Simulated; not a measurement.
**NaSe+ (triplet): correlated methods under varied settings at distance Se1–Na2 = 2.957 Å**

What do other methods and options give for NaSe+ (triplet) at this geometry, and how long do they take?

Computed with an electronic-structure code, Gaussian basis. Level: the settings change from run to run.

32 further runs of the same task are left out: 23 for a known fault of the program, 7 that didn't finish, 2 set aside as unsound or not needed.

### Step 1. The system

The geometry derives from a PBE0/def2-TZVP stationary point (not a proven minimum). One bond is set to the value named and the two fragments are kept rigid. No spin-orbit coupling is included. The filled d shell of Se may be among the frozen orbitals whatever the setting's name suggests; the logs give the count.

2 atoms, charge 1, spin multiplicity 3.

Atoms are counted from 1 here; the program's logs count them from 0.

Bond lengths: Se1–Na2 2.957 Å.

As a file:

| atom | x (Å) | y (Å) | z (Å) |
| --- | --- | --- | --- |
| Se1 | 0.0000 | 0.0000 | 0.0000 |
| Na2 | 0.0000 | 0.0000 | 2.9574 |

### Step 2. MRCISD+Q(relaxed)(2,6)/6-31G

File in.yaml:

```yaml
crystal:
  periodic: [false, false, false]
  atoms:
    - {symbol: Se, position_ang: [0.000000, 0.000000, 0.000000]}
    - {symbol: Na, position_ang: [0.000000, 0.000000, 2.957400]}
basis:
  gaussian: {orbitals: 6-31G}
total_charge: 1
magnetization: {spin_polarized: false, initial_magnetization: 2}
correlation: {method: fic_mrcisd_q_relaxed, electrons: outside_noble_gas, active_space: {window: {electrons: 2, orbitals: 6}, states: [{multiplicity: 3, weights: [1, 0.5, 0.5, 0.5]}]}}
```

Started as:

```
dft run in.yaml --threads 1 --pin off --events-out ev --progress --plain --max-ram 2393MiB
```

What it wrote (excerpt; [...] marks lines left out):

```text
Functional definition: HF
  name "HF"
  cite "Fock, Z. Phys. 61, 126 (1930) doi:10.1007/BF01340294"
  parent pbe
[...]
660 factors; integrals over basis functions are off by at most 2.4e-7 eV
[...]
mean field -69692.51484505 eV, -2561.1526812723 hartree, gradient 2.1e-6 eV, S^2 2.000000; 9 other end points of the search recorded, 0 dependent functions left out
reference -69692.51484505 eV, -2561.1526812723 hartree; 23, 21 occupied and 19, 21 virtual orbitals, 660 factors
state -69692.34030568 eV, -2561.1462670690 hartree
state -69684.97774895 eV, -2560.8756980995 hartree
state -69684.97617424 eV, -2560.8756402301 hartree
state -69682.84908007 eV, -2560.7974709610 hartree
contracted CI cycle   1: correlation -0.00000000 eV, -0.0000000000 hartree, residual 7.59e0 eV
contracted CI cycle   2: correlation -0.89000659 eV, -0.0327071389 hartree, residual 1.33e0 eV
contracted CI cycle   3: correlation -0.92399142 eV, -0.0339560584 hartree, residual 2.91e-1 eV
contracted CI cycle   4: correlation -0.92604416 eV, -0.0340314951 hartree, residual 8.72e-2 eV
contracted CI cycle   5: correlation -0.92625869 eV, -0.0340393792 hartree, residual 2.71e-2 eV
contracted CI cycle   6: correlation -0.92627433 eV, -0.0340399537 hartree, residual 6.49e-3 eV
contracted CI cycle   7: correlation -0.92627511 eV, -0.0340399824 hartree, residual 1.49e-3 eV
[...]
contracted CI cycle 253: correlation -1.01725791 eV, -0.0373835386 hartree, residual 1.09e-3 eV
contracted CI cycle 254: correlation -1.01725797 eV, -0.0373835407 hartree, residual 1.49e-3 eV
contracted CI cycle 255: correlation -1.01725791 eV, -0.0373835385 hartree, residual 1.35e-3 eV
contracted CI cycle 256: correlation -1.01725790 eV, -0.0373835382 hartree, residual 3.35e-4 eV
contracted CI cycle 257: correlation -1.01725791 eV, -0.0373835387 hartree, residual 1.44e-3 eV
contracted CI cycle 258: correlation -1.01725786 eV, -0.0373835367 hartree, residual 1.04e-3 eV
contracted CI cycle 259: correlation -1.01725789 eV, -0.0373835380 hartree, residual 6.16e-4 eV
contracted CI cycle 260: correlation -1.01725790 eV, -0.0373835382 hartree, residual 2.98e-4 eV
contracted CI cycle 261: correlation -1.01725788 eV, -0.0373835377 hartree, residual 1.02e-3 eV
contracted CI cycle 262: correlation -1.01725788 eV, -0.0373835377 hartree, residual 5.77e-4 eV
contracted CI cycle 263: correlation -1.01725789 eV, -0.0373835380 hartree, residual 6.22e-4 eV
contracted CI cycle 264: correlation -1.01725790 eV, -0.0373835382 hartree, residual 4.14e-4 eV
contracted CI cycle 265: correlation -1.01725788 eV, -0.0373835376 hartree, residual 6.96e-4 eV
contracted CI cycle 266: correlation -1.01725790 eV, -0.0373835382 hartree, residual 1.32e-3 eV
contracted CI cycle 267: correlation -1.01725790 eV, -0.0373835382 hartree, residual 8.16e-4 eV
contracted CI cycle 268: correlation -1.01725790 eV, -0.0373835382 hartree, residual 3.66e-4 eV
state -69682.84908007 eV, -2560.7974709610 hartree; corrected -69684.19593209 eV, -2560.8469668598 hartree
Total energy: -69688.65356955 eV, -2561.0107820149 hartree
```

Wall time 12 s (1 thread of Arm Neoverse V1, shared host).

From the report: 26 determinants; active occupations (of the averaged states) 0.80, 0.60, 0.40, 0.20, 0.00, 0.00.

### Step 3. CCSD/cc-pVTZ

File in.yaml:

```yaml
crystal:
  periodic: [false, false, false]
  atoms:
    - {symbol: Se, position_ang: [0.000000, 0.000000, 0.000000]}
    - {symbol: Na, position_ang: [0.000000, 0.000000, 2.957400]}
basis:
  gaussian: {orbitals: cc-pVTZ}
total_charge: 1
magnetization: {spin_polarized: true, initial_magnetization: 2}
hamiltonian: {xc: {name: B3LYP}, pseudopotentials: {relativity: scalar}}
correlation: {method: ccsd, electrons: outside_noble_gas}
output: {forces: true}
```

Launched as before.

What it wrote (excerpt; [...] marks lines left out):

```text
Functional definition: B3LYP
  name "B3LYP"
  cite "Stephens, Devlin, Chabalowski & Frisch, J. Phys. Chem. 98, 11623 (1994) doi:10.1021/j100096a001"
  cite "Becke, Phys. Rev. A 38, 3098 (1988) doi:10.1103/PhysRevA.38.3098"
  cite "Lee, Yang & Parr, Phys. Rev. B 37, 785 (1988) doi:10.1103/PhysRevB.37.785"
  cite "Vosko, Wilk & Nusair, Can. J. Phys. 58, 1200 (1980) doi:10.1139/p80-159"
[...]
474 factors; integrals over basis functions are off by at most 9.7e-4 eV
[...]
mean field -70363.82865701 eV, -2585.8230088290 hartree, gradient 6.4e-6 eV, S^2 2.003503; 2 other end points of the search recorded, 0 dependent functions left out
19 core orbitals not correlated: weight in the atoms' cores, before any rotation towards them, 1.000 or more for the frozen orbitals, at most 0.000 for the correlated occupied ones
reference -70305.86892473 eV, -2583.6930279543 hartree; 4, 2 occupied and 54, 56 virtual orbitals, 474 factors
second order -2.78015239 eV of doubles, -0.11377792 eV of singles
cycle   1  -3.25645409 eV  change   -3.6e-1 eV  update   4.0e-2
[...]
cycle  13  -3.36253311 eV  change    1.2e-8 eV  update   1.4e-7
[...]
Total energy: -70309.23145784 eV, -2583.8165987670 hartree
Relativity: scalar
Atom 0 at     0.000000     0.000000     0.000000 Å, force    -0.000000     0.000000     0.008375 eV/Å
Atom 1 at     0.000000     0.000000     2.957400 Å, force    -0.000000     0.000000    -0.008375 eV/Å
Dipole moment:    -0.000000    -0.000000     1.819005 e Å
```

It took 13 s on 1 thread of Arm Neoverse V1, shared host.

From the report: ⟨S²⟩ of the determinant 2.004 (pure triplet: 2.00); correlation -3.3625 eV; T1 0.018; largest double amplitude 0.04. The orbitals are Kohn-Sham ones, so correlation energy and T1 don't compare with those on Hartree-Fock orbitals.

### Step 4. CCSD(T) on UHF/x2c-TZVPPall

File in.yaml:

```yaml
crystal:
  periodic: [false, false, false]
  atoms:
    - {symbol: Se, position_ang: [0.000000, 0.000000, 0.000000]}
    - {symbol: Na, position_ang: [0.000000, 0.000000, 2.957400]}
basis:
  gaussian: {orbitals: x2c-TZVPPall, point_charges: [{charge: -0.50, position_ang: [3.076, 0.857, 0.504]}]}
total_charge: 1
magnetization: {spin_polarized: true, initial_magnetization: 2}
correlation: {method: ccsd_t, electrons: outside_noble_gas}
scf: {lower_state_search: full}
output: {forces: true}
```

Launched as before.

What it wrote (excerpt; [...] marks lines left out):

```text
Functional definition: HF
  name "HF"
  cite "Fock, Z. Phys. 61, 126 (1930) doi:10.1007/BF01340294"
  parent pbe
[...]
612 factors; integrals over basis functions are off by at most 6.9e-4 eV
[...]
mean field -70478.86171939 eV, -2590.0503958994 hartree, gradient 4.4e-6 eV, S^2 2.011313; 12 other end points of the search recorded, 0 dependent functions left out
determinant -70478.86171939 eV, -2590.0503958994 hartree, with singles and doubles -70482.08293132 eV, -2590.1687732543 hartree
determinant -70478.32306619 eV, -2590.0306007591 hartree, with singles and doubles -70481.56937420 eV, -2590.1499003782 hartree
determinant -70478.11048762 eV, -2590.0227886410 hartree, with singles and doubles -70481.36908413 eV, -2590.1425398538 hartree
determinant -70478.86171939 eV, -2590.0503958994 hartree, with singles and doubles -70482.07430781 eV, -2590.1684563463 hartree
determinant -70478.32306619 eV, -2590.0306007591 hartree, with singles and doubles -70481.56175749 eV, -2590.1496204692 hartree
19 core orbitals not correlated: weight in the atoms' cores, before any rotation towards them, 1.000 or more for the frozen orbitals, at most 0.000 for the correlated occupied ones
reference -70478.86171939 eV, -2590.0503958994 hartree; 4, 2 occupied and 57, 59 virtual orbitals, 612 factors
second order -2.71039905 eV of doubles, -0.00000000 eV of singles
cycle   1  -3.21258818 eV  change    2.4e-7 eV  update   1.5e-6
[...]
cycle   4  -3.21258809 eV  change   -2.3e-8 eV  update   2.6e-7
perturbative correction -0.09925698 eV, -0.0036476269 hartree
[...]
Total energy: -70482.17356447 eV, -2590.1721039612 hartree
Relativity: scalar
Atom 0 at     0.000000     0.000000     0.000000 Å, force     0.205130     0.057151    -0.022690 eV/Å
Atom 1 at     0.000000     0.000000     2.957400 Å, force     0.244177     0.068030    -0.138453 eV/Å
Dipole moment:     0.132405     0.036889     1.819494 e Å
```

It took 22 s on 1 thread of Arm Neoverse V1, shared host; peak memory 0.32 GiB.

From the report: ⟨S²⟩ of the determinant 2.011 (pure triplet: 2.00); correlation -3.3118 eV; T1 0.008; largest double amplitude 0.04.

### Step 5. BCCD(T) on ROHF/cc-pVTZ

File in.yaml:

```yaml
crystal:
  periodic: [false, false, false]
  atoms:
    - {symbol: Se, position_ang: [0.000000, 0.000000, 0.000000]}
    - {symbol: Na, position_ang: [0.000000, 0.000000, 2.957400]}
basis:
  gaussian: {orbitals: cc-pVTZ}
total_charge: 1
magnetization: {spin_polarized: false, initial_magnetization: 2}
correlation: {method: bccd_t, electrons: outside_noble_gas}
scf: {lower_state_search: light}
output: {forces: true}
```

Same command.

What it wrote (excerpt; [...] marks lines left out):

```text
Functional definition: HF
  name "HF"
  cite "Fock, Z. Phys. 61, 126 (1930) doi:10.1007/BF01340294"
  parent pbe
[...]
473 factors; integrals over basis functions are off by at most 9.7e-4 eV
[...]
mean field -69703.66752486 eV, -2561.5625346959 hartree, gradient 6.6e-6 eV, S^2 2.000000; 10 other end points of the search recorded, 0 dependent functions left out
[...]
determinant -69703.66752486 eV, -2561.5625346959 hartree, with singles and doubles -69707.04228471 eV, -2561.6865548327 hartree
determinant -69703.15173715 eV, -2561.5435798472 hartree, with singles and doubles -69706.53933518 eV, -2561.6680717785 hartree
determinant -69703.66752486 eV, -2561.5625346959 hartree, with singles and doubles -69707.03324497 eV, -2561.6862226284 hartree
determinant -69703.15173715 eV, -2561.5435798472 hartree, with singles and doubles -69706.53191343 eV, -2561.6677990341 hartree
[...]
19 core orbitals not correlated: weight in the atoms' cores, before any rotation towards them, 1.000 or more for the frozen orbitals, at most 0.000 for the correlated occupied ones
reference -69703.66752486 eV, -2561.5625346959 hartree; 4, 2 occupied and 54, 56 virtual orbitals, 473 factors
second order -2.79121158 eV of doubles, -0.08763661 eV of singles
cycle   1  -3.36843028 eV  change   -2.7e-3 eV  update   9.9e-4
[...]
cycle  10  -3.36782115 eV  change    9.8e-8 eV  update   9.7e-8
perturbative correction -0.10401153 eV, -0.0038223532 hartree
[...]
Total energy: -69707.13935754 eV, -2561.6901221934 hartree
Atom 0 at     0.000000     0.000000     0.000000 Å, force     0.000000    -0.000000    -0.113751 eV/Å
Atom 1 at     0.000000     0.000000     2.957400 Å, force    -0.000000    -0.000000     0.113751 eV/Å
Dipole moment:     0.000000     0.000000     1.814881 e Å
```

Wall time 16 s (1 thread of Arm Neoverse V1, shared host); peak memory 0.35 GiB.

From the report: correlation -3.4718 eV; largest double amplitude 0.04.

### Step 6. BCCD on UHF/def2-SVP

File in.yaml:

```yaml
crystal:
  periodic: [false, false, false]
  atoms:
    - {symbol: Se, position_ang: [0.000000, 0.000000, 0.000000]}
    - {symbol: Na, position_ang: [0.000000, 0.000000, 2.957400]}
basis:
  gaussian: {orbitals: def2-SVP}
total_charge: 1
magnetization: {spin_polarized: true, initial_magnetization: 2}
correlation: {method: bccd, electrons: valence, diis_vectors: 4}
accuracy: high
```

The command is unchanged.

What it wrote (excerpt; [...] marks lines left out):

```text
Functional definition: HF
  name "HF"
  cite "Fock, Z. Phys. 61, 126 (1930) doi:10.1007/BF01340294"
  parent pbe
[...]
733 factors; integrals over basis functions are off by at most 5.0e-9 eV
[...]
mean field -69692.80119582 eV, -2561.1632044691 hartree, gradient 4.2e-8 eV, S^2 2.008747; 9 other end points of the search recorded, 0 dependent functions left out
determinant -69692.80119582 eV, -2561.1632044691 hartree, with singles and doubles -69698.17383958 eV, -2561.3606454857 hartree
determinant -69692.24181896 eV, -2561.1426477484 hartree, with singles and doubles -69697.63873484 eV, -2561.3409807492 hartree
determinant -69692.80119582 eV, -2561.1632044691 hartree, with singles and doubles -69698.19359809 eV, -2561.3613715975 hartree
determinant -69692.24181896 eV, -2561.1426477484 hartree, with singles and doubles -69697.64987532 eV, -2561.3413901543 hartree
10 core orbitals not correlated: weight in the atoms' cores, before any rotation towards them, 1.000 or more for the frozen orbitals, at most 0.000 for the correlated occupied ones
reference -69692.80119582 eV, -2561.1632044691 hartree; 13, 11 occupied and 24, 26 virtual orbitals, 733 factors
second order -5.18526647 eV of doubles, -0.00000000 eV of singles
cycle   1  -5.38572126 eV  change    6.7e-3 eV  update   1.9e-3
[...]
cycle  17  -5.38384702 eV  change   -1.7e-9 eV  update   1.4e-9
Total energy: -69698.18504284 eV, -2561.3610571979 hartree
```

Run time: 10 s. Hardware: 1 thread of Arm Neoverse V1, shared host.

From the report: ⟨S²⟩ of the determinant 2.009 (pure triplet: 2.00); correlation -5.3838 eV; largest double amplitude 0.05.

### Step 7. All runs side by side

Where basis and cores are those of an earlier UCCSDT(Q)/cc-pVTZ run (-69707.1680 eV), and the state is the same kind, the miss against it is given.

| level | correlated | functions | energy (eV) | from UCCSDT(Q) (meV) | time |
| --- | --- | --- | --- | --- | --- |
| MRCISD+Q(relaxed)(2,6)/6-31G (mean of several states) | outside noble gas | 42 | -69688.6536 |  | 12 s |
| CCSD/cc-pVTZ (on B3LYP orbitals, relativity set) | outside noble gas | 77 | -70309.2315 |  | 13 s |
| CCSD(T) on UHF/x2c-TZVPPall (beside a point charge) | outside noble gas | 80 | -70482.1736 |  | 22 s |
| BCCD(T) on ROHF/cc-pVTZ | outside noble gas | 77 | -69707.1394 | 28.7 | 16 s |
| BCCD on UHF/def2-SVP | valence | 47 | -69698.1850 |  | 10 s |

### Step 8. Results

| quantity | value |
| --- | --- |
| runs | 5 |
| quickest | BCCD on UHF/def2-SVP, 10 s |
| slowest | CCSD(T) on UHF/x2c-TZVPPall (beside a point charge), 22 s |

Total energies in different bases, with other cores or another treatment of relativity can't be set against each other. CCSD(T) on UHF/x2c-TZVPPall (beside a point charge) took 2 times as long as BCCD on UHF/def2-SVP; the jobs differ in more than the method.
